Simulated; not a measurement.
**Si2Mo: one crystal by all-electron and frozen-core methods**

The same cell of Si2Mo is computed with LAPW, all electrons, frozen-core PAW and datasets made for this crystal, to set the results side by side.

Program: an electronic-structure code. Level of theory: DFT PBE, scalar-relativistic. These are calculated values, not measurements.

### Step 1. The structure to begin with

It takes space group I4/mmm (No. 139, tetragonal). The conventional cell has a = 3.200 Å, b = 3.200 Å, c = 7.861 Å, α = 90.00°, β = 90.00°, γ = 90.00°. Around Si (site symmetry 4mm) lie 5 Si at 2.61 to 2.63 Å and 5 Mo at 2.62 Å. Mo (site symmetry 4/mmm) is surrounded by 10 Si at 2.62 Å.

Structure file:

```
CELL_PARAMETERS angstrom
-1.60000 1.60000 3.93050
1.60000 -1.60000 3.93050
1.60000 1.60000 -3.93050
ATOMIC_POSITIONS crystal
Si 0.33300 0.33300 0.00000
Si 0.66700 0.66700 0.00000
Mo 0.00000 0.00000 0.00000
```

The cell is a deposited one (Crystallography Open Database entry 1010282); the temperature and pressure of the measurement aren't taken into account, and nothing was relaxed.

Atoms are numbered in the order of the input: Si1, Si2, Mo3.

### Step 2. LAPW, all electrons

input.yaml

```yaml
crystal:
  lattice:
    - [-1.6, 1.6, 3.9305]
    - [1.6, -1.6, 3.9305]
    - [1.6, 1.6, -3.9305]
  atoms:
    - { symbol: Si, position: [0.333, 0.333, 0.0] }
    - { symbol: Si, position: [0.667, 0.667, 0.0] }
    - { symbol: Mo, position: [0.0, 0.0, 0.0] }
kpoints:
  mp_grid: { grid: [12, 12, 16] }
  band_path:
    path:
      - [0.0, 0.0, 0.0]
      - [0.0, 0.0, 0.5]
      - [0.25, 0.25, 0.25]
      - [0.0, 0.5, 0.0]
      - [0.0, 0.0, 0.0]
      - [0.5, 0.5, -0.5]
      - [0.2914270847, 0.7085729153, -0.2914270847]
      - [-0.2914270847, 0.2914270847, 0.2914270847]
      - [0.0, 0.0, 0.0]
    npoints: 14
scf:
  occupations: { method: fermi_dirac, width: 0.03 }
hamiltonian:
  xc: pbe
  pseudopotentials: { kind: all_electron, lapw: { basis_error: 0.001 } }
output:
  forces: true
  stress: true
  eigenvalues: true
  populations: true
  dos: { projected: true, de: 0.2, e_range: [-14, 8] }
```

On the command line:

```sh
$ dft run input.yaml --threads 1 --pin off --max-ram 6144MiB --backend cpu --events-out ev --progress --plain --runs-dir out
```

The log of the run:

```text
Warning: crystal.symmetry: narrowed to the stabiliser of the k-point mesh — unitary ops 16 → 4; excluded 12 operations that carry a point of the 12×12×16 mesh (shift [0, 0, 0]) off the mesh (the run samples exactly the mesh kpoints.mp_grid names, as under crystal.symmetry.detect: false, and its converged state has the mesh's symmetry, not the crystal's; ε∞, the Born charges and the force constants of a linear response (`dielectric:` by the response, `phonons.method: dfpt`) are averaged over those of the crystal's operations that the state keeps within a tolerance, where `mesh_tensors`, `unaveraged_element` or `gamma_mean_max_change_ev_ang2` stands beside them; a row that `dielectric.field_direction` solves alone is averaged likewise, with nothing beside; a Γ-centred mesh of equal divisions is mapped onto itself by every operation and keeps the whole group, as does a half-shifted one under kpoints.further_shifts: images)
Si: projections on atomic orbitals take those of the free atom 1s2 2s2 2p6 3s2 3p2, of charge +0.00 (hamiltonian.pseudopotentials.projection_atoms)
Mo: projections on atomic orbitals take those of the free atom 1s2 2s2 2p6 3s2 3p6 3d10 4s2 4p6 4d5 5s1, of charge +0.00 (hamiltonian.pseudopotentials.projection_atoms)
LAPW: plane waves up to 7.651 Å⁻¹, error target 1.0e-3 eV per atom; small_component_spin mean_spin; Si in spheres of 1.170 Å, 12 of its electrons in bands, Dirac shells []; Mo in spheres of 1.446 Å, 24 of its electrons in bands, Dirac shells []
Engine: dft
Pseudopotentials: kind: all_electron
Pseudopotential: Si, LAPW, valence charge 12, Koelling and Harmon's equation, gaussian nucleus
Pseudopotential: Mo, LAPW, valence charge 24, Koelling and Harmon's equation, gaussian nucleus
Functional definition: PBE
  parameter kappa = 0.804
  parameter beta = 0.06672455060314922
  exchange = pbe_x(kappa = kappa, mu = beta*pi^2/3)
  correlation = pbe_c(beta = beta)
Crystal: 3 atoms, lattice volume = 40.248 Å³
Basis set: ecut = 223.0162593868454 eV, 309 PW (Γ), FFT grids on a1+a3, a2+a3, a3, exchange–correlation at level 2
Bands: 29, of which v1, the nominal top of the filled ones, is band 24 counted from 1 (23 counted from 0)
Symmetry: 4 space group operations
k-points: 632 of 2304
Non-local potential: Si, projectors of the file, none
Non-local potential: Mo, projectors of the file, none
Initial density: superposition of atomic densities (chi_scale 0.1, normalization cell, long waves kept (reshape's long-wave potential 0.00 eV rms))
Initial wavefunctions: plane waves of lowest kinetic energy (no species holds an atomic orbital)
Functional: x = pbe(κ = 0.804, μ = 0.2195149727645171), c = pbe(β = 0.06672455060314922)
iter 1 solved again at ethr=1.78e-3 eV; its pass at ethr=1.00e-1 eV (dr2=8.54e-1 eV) is discarded
SCF iter   1: F=—  HF=-125964.692375 eV  |F-HF|=—  |Δ(HF+E_count)|=         —  Δρ=4.26e-2  dr2=8.57e-1  ethr=1.78e-3  ⟨swp⟩=2.0  Hψ=121710  notcnv=0
preconditioner: auto → Kerker (q_TF=auto, 2.810 Å⁻¹)  [metal: Δε(μ)=0.018 eV  Ē_g=8.535 eV  σ=0.030 eV  W_gap=0.14  n_scr=14 (ndim 8)  ℏωp=21.9 eV  f_vac=0.000  D(μ)=0.29/eV (n_scr^D=0)]
SCF iter   2: F=—  HF=-125964.133838 eV  |F-HF|=—  |Δ(HF+E_count)|=   5.59e-1  Δρ=2.86e-2  dr2=6.46e-1  ethr=1.78e-3  ⟨swp⟩=3.0  Hψ=58115  notcnv=0
SCF iter   3: F=—  HF=-125963.879585 eV  |F-HF|=—  |Δ(HF+E_count)|=   2.54e-1  Δρ=1.41e-2  dr2=6.50e-2  ethr=1.34e-3  ⟨swp⟩=2.0  Hψ=51571  notcnv=0
SCF iter   4: F=—  HF=-125963.860077 eV  |F-HF|=—  |Δ(HF+E_count)|=         —  Δρ=3.89e-3  dr2=1.08e-2  ethr=1.35e-4  ⟨swp⟩=2.0  Hψ=54835  notcnv=0
the basis was enlarged: its passes take 442.6 KiB over the memory plan, 1 of 1 planned eigensolver slots
SCF iter   5: F=—  HF=-125963.859584 eV  |F-HF|=—  |Δ(HF+E_count)|=   4.94e-4  Δρ=2.09e-3  dr2=2.88e-3  ethr=2.25e-5  ⟨swp⟩=2.1  Hψ=54792  notcnv=0
SCF iter   6: F=—  HF=-125963.858049 eV  |F-HF|=—  |Δ(HF+E_count)|=   1.54e-3  Δρ=1.05e-3  dr2=7.58e-4  ethr=6.00e-6  ⟨swp⟩=2.0  Hψ=51730  notcnv=0
iter 7 solved again at ethr=8.93e-8 eV; its pass at ethr=1.58e-6 eV (dr2=4.29e-5 eV) is discarded
SCF iter   7: F=—  HF=-125963.857547 eV  |F-HF|=—  |Δ(HF+E_count)|=   5.02e-4  Δρ=2.48e-4  dr2=4.29e-5  ethr=8.93e-8  ⟨swp⟩=2.0  Hψ=89037  notcnv=0
SCF iter   8: F=—  HF=-125963.857522 eV  |F-HF|=—  |Δ(HF+E_count)|=   2.44e-5  Δρ=3.85e-5  dr2=1.03e-6  ethr=8.93e-8  ⟨swp⟩=2.0  Hψ=51713  notcnv=0
SCF iter   9: F=—  HF=-125963.857522 eV  |F-HF|=—  |Δ(HF+E_count)|=   8.73e-8  Δρ=1.60e-5  dr2=2.38e-7  ethr=2.15e-9  ⟨swp⟩=2.0  Hψ=51711  notcnv=0
SCF iter  10: F=-125963.857522 eV  HF=-125963.857522 eV  |F-HF|=2.05e-8  |Δ(HF+E_count)|=   5.57e-8  Δρ=3.67e-6  dr2=1.17e-8  ethr=4.97e-10  ⟨swp⟩=2.0  Hψ=51711  notcnv=0
SCF 1 converged in 10 iterations: F = -125963.857522 eV  dr2 = 1.17e-8
NSCF: frozen V_eff on 113 k-points
SCF converged after 10 iterations
Free energy (F): -125963.857522 eV
Harris-Foulkes:  -125963.857522 eV  (|F-HF|=2.05e-8)
Internal energy: -125963.856803 eV  (E = F + TS)
E sigma→0 (E₀):  -125963.857162 eV
Entropy (-TS):   -0.000719 eV (-0.240 meV/atom)
Fermi energy:    18.148717 eV
--- Per-component energies (eV) ---
  E_band       = -3326.078697
  E_kinetic    = 130008.615421
  E_xc         = -4512.122131
  E_electrostatic = -251460.350092  (all electrons and nuclei)
  E_smearing   = -0.000719  (= −TS)
  E_closure    = 0.000000  (closes the sum)
  E_atoms      = -125940.636991  (free atoms, spherical and without spin; not in F)
  Σ components = -125963.857522   (vs F -125963.857522, Δ=0.00e0)
  Basis errors (estimates in eV, not in F): energy 3.2e-4 per atom: plane waves 2.8e-4 (1.5e-4 summed), levels above the bands 1.0e-74, relativity 2.7e-8, radial functions 4.4e-5, core shells 8.9e-7; eigenvalues (radial functions only) 1.8e-6; not estimated: angular momenta, meshes, grids; target (lapw.basis_error) 1.0e-3; muffin-tin radii Si 1.170 Å, Mo 1.446 Å
--- Forces (eV/Å), atoms counted from 1 ---
  atom   1  Si     0.00069877     0.00069877     0.28342673
  atom   2  Si    -0.00069877    -0.00069877    -0.28342673
  atom   3  Mo     0.00000000    -0.00000000    -0.00000000
  max |Σ_I F_I| component: 6.31e-30 eV/Å
--- Stress (GPa, compression-positive) ---
        2.665033       0.011371      -0.005664
        0.011371       2.665033      -0.005664
       -0.005664      -0.005664       1.446206
  P = ⅓ Tr σ = 2.2588 GPa (22.588 kbar)
--- Band table (eV; the first three rows and the last of 632) ---
  k-point 0: bands = ["-199.2578", "-199.2403", "-199.2290", "-199.2226", "-199.2223", "-116.3500", "-116.3481", "-72.4007", "-72.4007", "-72.3958", "-72.3957", "-72.3859", "-72.3791", "-42.6151", "-16.7763", "-16.6748", "-16.6739", "4.6616", "11.7821", "14.6523", "15.1048", "15.4632", "15.4637", "18.5335", "21.1962", "21.2344", "21.7567", "21.7572", "22.1823"]
  k-point 1: bands = ["-199.2578", "-199.2403", "-199.2290", "-199.2226", "-199.2223", "-116.3500", "-116.3481", "-72.4008", "-72.4005", "-72.3960", "-72.3958", "-72.3858", "-72.3791", "-42.6137", "-16.7744", "-16.6835", "-16.6831", "4.7826", "11.8909", "14.2122", "15.1397", "15.1501", "15.9384", "18.0853", "20.8193", "21.4670", "21.5595", "21.8102", "22.4777"]
  k-point 2: bands = ["-199.2578", "-199.2403", "-199.2290", "-199.2226", "-199.2223", "-116.3499", "-116.3482", "-72.4009", "-72.3999", "-72.3968", "-72.3958", "-72.3855", "-72.3792", "-42.6097", "-16.7689", "-16.7104", "-16.7065", "5.1387", "12.1879", "13.6323", "14.4281", "15.2490", "16.5166", "17.0581", "20.3759", "21.4840", "21.7486", "21.9241", "22.7276"]
  k-point 631: bands = ["-199.2578", "-199.2403", "-199.2290", "-199.2226", "-199.2223", "-116.3496", "-116.3485", "-72.4010", "-72.4009", "-72.3955", "-72.3954", "-72.3828", "-72.3821", "-42.6144", "-16.8006", "-16.6764", "-16.6755", "6.4814", "8.1238", "14.6236", "15.8366", "17.5341", "17.5347", "17.5932", "17.5935", "18.6680", "22.7361", "23.2782", "24.0241"]
--- Löwdin populations: 3 sites ---
  site symbol       q [e]
     0     Si     13.8623
     1     Si     13.8623
     2     Mo     42.0782
  spilling = 0.002818 (of n_electrons = 70.000000)
```

Run time: 3.4 min. Hardware: 1 thread of Arm Neoverse V1, shared host; peak memory 1.8 GiB.

In short: pressure 2.26 GPa; no gap; largest force 0.283 eV/Å.

Levels at the path's labelled points, in eV from the Fermi level:

```
point  band 21  band 22  band 23  band 24  band 25  band 26  band 27
    Γ    -3.04    -2.69    -2.69     0.38     3.05     3.09     3.61
    X    -5.31    -4.52    -3.09    -1.17     2.29     2.68     2.98
    P    -6.28    -2.82    -2.09    -2.08     0.19     2.29     3.97
    N    -4.50    -2.64    -2.53    -0.54     2.24     2.99     4.00
    Γ    -3.04    -2.69    -2.69     0.38     3.05     3.09     3.61
    M    -2.31    -0.61    -0.61    -0.56    -0.56     0.52     4.59
    S    -2.81    -2.44    -2.35    -0.45     1.48     3.05     3.52
   S0    -2.81    -2.44    -2.35    -0.45     1.48     3.05     3.52
    Γ    -3.04    -2.69    -2.69     0.38     3.05     3.09     3.61
```

States per cell in windows of 1 eV (zero at the Fermi level; grid of 0.20 eV, so sharp peaks spill over the borders):

```
from  to  total  Mo 4d  Si 3p  Si 3s
 -10  -9   0.75   0.13   0.22   0.36
  -9  -8   0.93   0.19   0.29   0.40
  -8  -7   0.64   0.17   0.23   0.22
  -7  -6   0.62   0.17   0.33   0.09
  -6  -5   1.25   0.30   0.81   0.07
  -5  -4   0.81   0.26   0.38   0.12
  -4  -3   1.55   0.73   0.55   0.16
  -3  -2   3.51   2.02   1.21   0.16
  -2  -1   1.89   1.03   0.73   0.06
  -1   0   0.73   0.60   0.10   0.01
   0   1   0.55   0.31   0.15   0.07
   1   2   1.47   0.81   0.37   0.19
   2   3   2.10   1.07   0.54   0.35
   3   4   1.86   0.60   0.56   0.25
   4   5   1.92   0.44   0.70   0.23
```

### Step 3. Frozen-core PAW

Changes to input.yaml since step 2:

```diff
@@ -27,3 +27,3 @@
   xc: pbe
-  pseudopotentials: { kind: all_electron, lapw: { basis_error: 0.001 } }
+  pseudopotentials: { kind: paw }
 output:
@@ -32,3 +32,9 @@
   eigenvalues: true
+  efg: { contact_densities: true }
   populations: true
+  bader: true
   dos: { projected: true, de: 0.2, e_range: [-14, 8] }
+  write_density: true
+  write_potential: true
+  elf: true
+  volumetric_format: npy
```

On the command line:

```sh
$ dft run input.yaml --threads 1 --pin off --max-ram 6144MiB --backend cpu --events-out ev --progress --plain --runs-dir out
```

The log of the run:

```text
Warning: crystal.symmetry: narrowed to the stabiliser of the k-point mesh — unitary ops 16 → 4; excluded 12 operations that carry a point of the 12×12×16 mesh (shift [0, 0, 0]) off the mesh (the run samples exactly the mesh kpoints.mp_grid names, as under crystal.symmetry.detect: false, and its converged state has the mesh's symmetry, not the crystal's; ε∞, the Born charges and the force constants of a linear response (`dielectric:` by the response, `phonons.method: dfpt`) are averaged over those of the crystal's operations that the state keeps within a tolerance, where `mesh_tensors`, `unaveraged_element` or `gamma_mean_max_change_ev_ang2` stands beside them; a row that `dielectric.field_direction` solves alone is averaged likewise, with nothing beside; a Γ-centred mesh of equal divisions is mapped onto itself by every operation and keeps the whole group, as does a half-shifted one under kpoints.further_shifts: images)
Mo: output.efg is read without spin–orbit coupling, which moves field gradients at and beside such atoms by some per cent and up to a factor of two; PAW files take it under magnetization.noncollinear and magnetization.spin_orbit
[... 1 set-up line as earlier in the session ...]
Pseudopotentials: kind: paw
Pseudopotential: Si, paw, valence charge 4, recommended cutoff 420 eV (normal)
Pseudopotential: Mo, paw, valence charge 14, recommended cutoff 420 eV (normal)
[... 5 set-up lines as earlier in the session ...]
Crystal: 3 atoms, lattice volume = 40.248 Å³
Basis set: ecut = 420 eV, 769 PW (Γ), exchange–correlation on 64×64×64 points (8 copies of the dense FFT grid, shifted against one another)
Bands: 15, of which v1, the nominal top of the filled ones, is band 11 counted from 1 (10 counted from 0)
[... 1 set-up line as earlier in the session ...]
k-points: 632 of 2304
Non-local potential: Si, projectors of the file, l = 0: 2, l = 1: 2, l = 2: 2
Non-local potential: Mo, projectors of the file, l = 0: 3, l = 1: 2, l = 2: 2, l = 3: 1
PAW form: soft (Blöchl's): semilocal exchange-correlation on the pseudo side does not see the compensation charge
PAW one-centre angular grid: Si, 110 points (default); XC on 64 Gauss nodes
PAW one-centre angular grid: Mo, 590 points (default); XC on 64 Gauss nodes
Initial density: superposition of atomic densities (neutral atoms: chi_scale 0, normalization atom), corrected by the library's trained network
Initial wavefunctions: pseudopotential atomic-orbital guess
[... 1 set-up line as earlier in the session ...]
SCF iter   1: F=—  HF=-6229.119073 eV  |F-HF|=—  |Δ(HF+E_count)|=         —  Δρ=4.76e-3  dr2=8.52e-3  ethr=1.77e-3  ⟨swp⟩=5.9  Hψ=55511  notcnv=0
preconditioner: auto → Kerker (q_TF=auto, 2.467 Å⁻¹)  [metal: Δε(μ)=0.005 eV  Ē_g=7.721 eV  σ=0.030 eV  W_gap=0.04  n_scr=10 (ndim 8)  ℏωp=21.9 eV  f_vac=0.000  D(μ)=0.25/eV (n_scr^D=0)]
SCF iter   2: F=—  HF=-6229.117936 eV  |F-HF|=—  |Δ(HF+E_count)|=   1.14e-3  Δρ=2.54e-3  dr2=2.46e-3  ethr=3.87e-5  ⟨swp⟩=1.5  Hψ=15044  notcnv=0
SCF iter   3: F=—  HF=-6229.117455 eV  |F-HF|=—  |Δ(HF+E_count)|=   4.82e-4  Δρ=4.92e-4  dr2=1.87e-4  ethr=1.12e-5  ⟨swp⟩=2.6  Hψ=15989  notcnv=0
SCF iter   4: F=—  HF=-6229.117416 eV  |F-HF|=—  |Δ(HF+E_count)|=   3.87e-5  Δρ=1.48e-4  dr2=6.83e-6  ethr=8.51e-7  ⟨swp⟩=2.3  Hψ=12460  notcnv=0
SCF iter   5: F=—  HF=-6229.117417 eV  |F-HF|=—  |Δ(HF+E_count)|=   1.09e-6  Δρ=2.58e-5  dr2=2.66e-7  ethr=3.10e-8  ⟨swp⟩=2.1  Hψ=13374  notcnv=0
SCF iter   6: F=-6229.117417 eV  HF=-6229.117417 eV  |F-HF|=2.33e-9  |Δ(HF+E_count)|=   1.42e-8  Δρ=4.39e-6  dr2=6.40e-9  ethr=4.55e-10  ⟨swp⟩=8.4  Hψ=60479  notcnv=0
SCF 1 converged in 6 iterations: F = -6229.117417 eV  dr2 = 6.40e-9
NSCF: frozen V_eff on 113 k-points
SCF converged after 6 iterations
Free energy (F): -6229.117417 eV
Harris-Foulkes:  -6229.117417 eV  (|F-HF|=2.33e-9)
Internal energy: -6229.116699 eV  (E = F + TS)
E sigma→0 (E₀):  -6229.117058 eV
Entropy (-TS):   -0.000718 eV (-0.239 meV/atom)
Fermi energy:    16.012006 eV
--- Per-component energies (eV) ---
  E_band       = -46.624646
  E_kinetic    = 531.231180
  E_local      = -1147.707834  (includes V_loc(G=0)·N_el)
  E_nonlocal   = 192.662606
  E_hartree    = 427.484515
  E_xc         = -298.470816
  E_vxc        = -328.821017  (∫ρ·V_xc dr)
  E_paw        = -4226.794272  (= ΣΔE_a)
  E_vpaw       = -148.956399  (= ΣTr[D̂ρ^β])
  E_aug_tail   = 0.000041  (compensation charges beyond the density's cutoff)
  E_ewald      = -1707.522119
  E_smearing   = -0.000718  (= −TS)
  E_closure    = -0.000000  (closes the sum)
  Σ components = -6229.117417   (vs F -6229.117417, Δ=0.00e0)
--- Forces (eV/Å), atoms counted from 1 ---
  atom   1  Si     0.00070317     0.00070317     0.28403344
  atom   2  Si    -0.00070317    -0.00070317    -0.28403344
  atom   3  Mo     0.00000000     0.00000000     0.00000000
  max |Σ_I F_I| component: 2.74e-29 eV/Å
--- Stress (GPa, compression-positive) ---
        2.636805       0.011174      -0.005704
        0.011174       2.636805      -0.005704
       -0.005704      -0.005704       1.412347
  P = ⅓ Tr σ = 2.2287 GPa (22.287 kbar)
--- PAW observables at the nuclei: V_zz in 10²¹ V/m², potentials from the cell's mean, atoms counted from 1 ---
  atom   1  Si V_zz =    -1.166854   η = 0.0074   by run symmetry: allowed
            electrostatic potential = -1368.158959 V   contact ρ = 12810.602844 e/Å³
  atom   2  Si V_zz =    -1.166854   η = 0.0074   by run symmetry: allowed
            electrostatic potential = -1368.158959 V   contact ρ = 12810.602844 e/Å³
  atom   3  Mo V_zz =    -5.813891   η = 0.0113   by run symmetry: allowed
            electrostatic potential = -6357.911296 V   contact ρ = 595248.357405 e/Å³
--- Band table (eV; the first three rows and the last of 632) ---
  k-point 0: bands = ["-44.7510", "-18.9140", "-18.8126", "-18.8117", "2.5253", "9.6464", "12.5178", "12.9676", "13.3264", "13.3269", "16.3958", "19.0614", "19.0961", "19.6213", "19.6218"]
  k-point 1: bands = ["-44.7496", "-18.9120", "-18.8213", "-18.8209", "2.6462", "9.7552", "12.0771", "13.0025", "13.0135", "13.8020", "15.9480", "18.6842", "19.3285", "19.4229", "19.6746"]
  k-point 2: bands = ["-44.7456", "-18.9066", "-18.8482", "-18.8443", "3.0024", "10.0522", "11.4971", "12.2920", "13.1119", "14.3801", "14.9215", "18.2407", "19.3468", "19.6104", "19.7880"]
  k-point 631: bands = ["-44.7504", "-18.9380", "-18.8143", "-18.8133", "4.3459", "5.9874", "12.4866", "13.6995", "15.3965", "15.3972", "15.4585", "15.4588", "16.5302", "20.6026", "21.1416"]
--- Löwdin populations: 3 sites ---
  site symbol       q [e]
     0     Si      3.8601
     1     Si      3.8601
     2     Mo     14.0705
  spilling = 0.009517 (of n_electrons = 22.000000)
--- Bader charges: 3 sites ---
  site symbol  charge [e]  shift [e]
     0     Si     -0.0670     0.0023
     1     Si     -0.0670     0.0023
     2     Mo      0.1340     0.0046
  estimated error of the sums over rays = 5.8e-4 e
```

Run time: 65 s. Hardware: 1 thread of Arm Neoverse V1, shared host; peak memory 0.62 GiB.

In short: pressure 2.23 GPa; no gap; largest force 0.284 eV/Å; Vzz Si1 -1.2, Mo3 -5.8 (10²¹ V/m²).

```
atom  Bader charge (e)  basin volume (Å³)
 Si1             -0.07              12.84
 Mo3             +0.13              14.58
```

The fields are shown in the conventional cell of this run's space group, carried over from its grid by interpolation.

Density in a lattice plane of the grid's cell (edges 3.20 and 7.86 Å, at 0.000 of the third edge), which holds Si and Mo.

Ten even steps from '0' (0.06 e/Å³) to '9' (6.30 e/Å³):
```
9730000037
2100000001
0000000000
0000000000
0000000000
0000000000
0000000000
0000000000
0000000000
0000000000
0000000000
0000000000
0000000000
0000000000
0000000000
0000000000
0000000000
2100000001
9730000037
9951000159
```
Columns run along the first of these edges and rows up along the second, over one cell in 10 and 20 even steps from the bottom left corner. Atoms in the plane (fractional): Si at (0.00, 0.33), Si at (0.00, 0.67), Mo at (0.00, 0.00).

ELF in the same plane.

Ten even steps from ' ' (0.11) to '@' (0.73):
```
@@@@##....==....##@@
**++::..--==--..::++
::::::----------::::
@@@@##==..  ..==##@@
%%%%%%==..  ..==%%%%
--::==++::  ::++==::
++::++##++--++##++::
::==%%%%**==**%%%%==
**####**======**####
++++++++==--==++++++
**####**======**####
::==%%%%**==**%%%%==
++::++##++--++##++::
--::==++::  ::++==::
%%%%%%==..  ..==%%%%
@@@@##==..  ..==##@@
::::::----------::::
**++::..--==--..::++
@@@@##....==....##@@
::##%%::..--..::%%##
```
Columns run along the first of these edges and rows up along the second, over one cell in 10 and 20 even steps from the bottom left corner. Atoms in the plane (fractional): Si at (0.00, 0.33), Si at (0.00, 0.67), Mo at (0.00, 0.00).

Both are smooth fields of the valence electrons: close to the nuclei they are not physical.

The highest ELF values outside the cores: 0.78 on the Si–Mo line, 0.8 Å from Si.

(Part 1 of 2 ends here.)
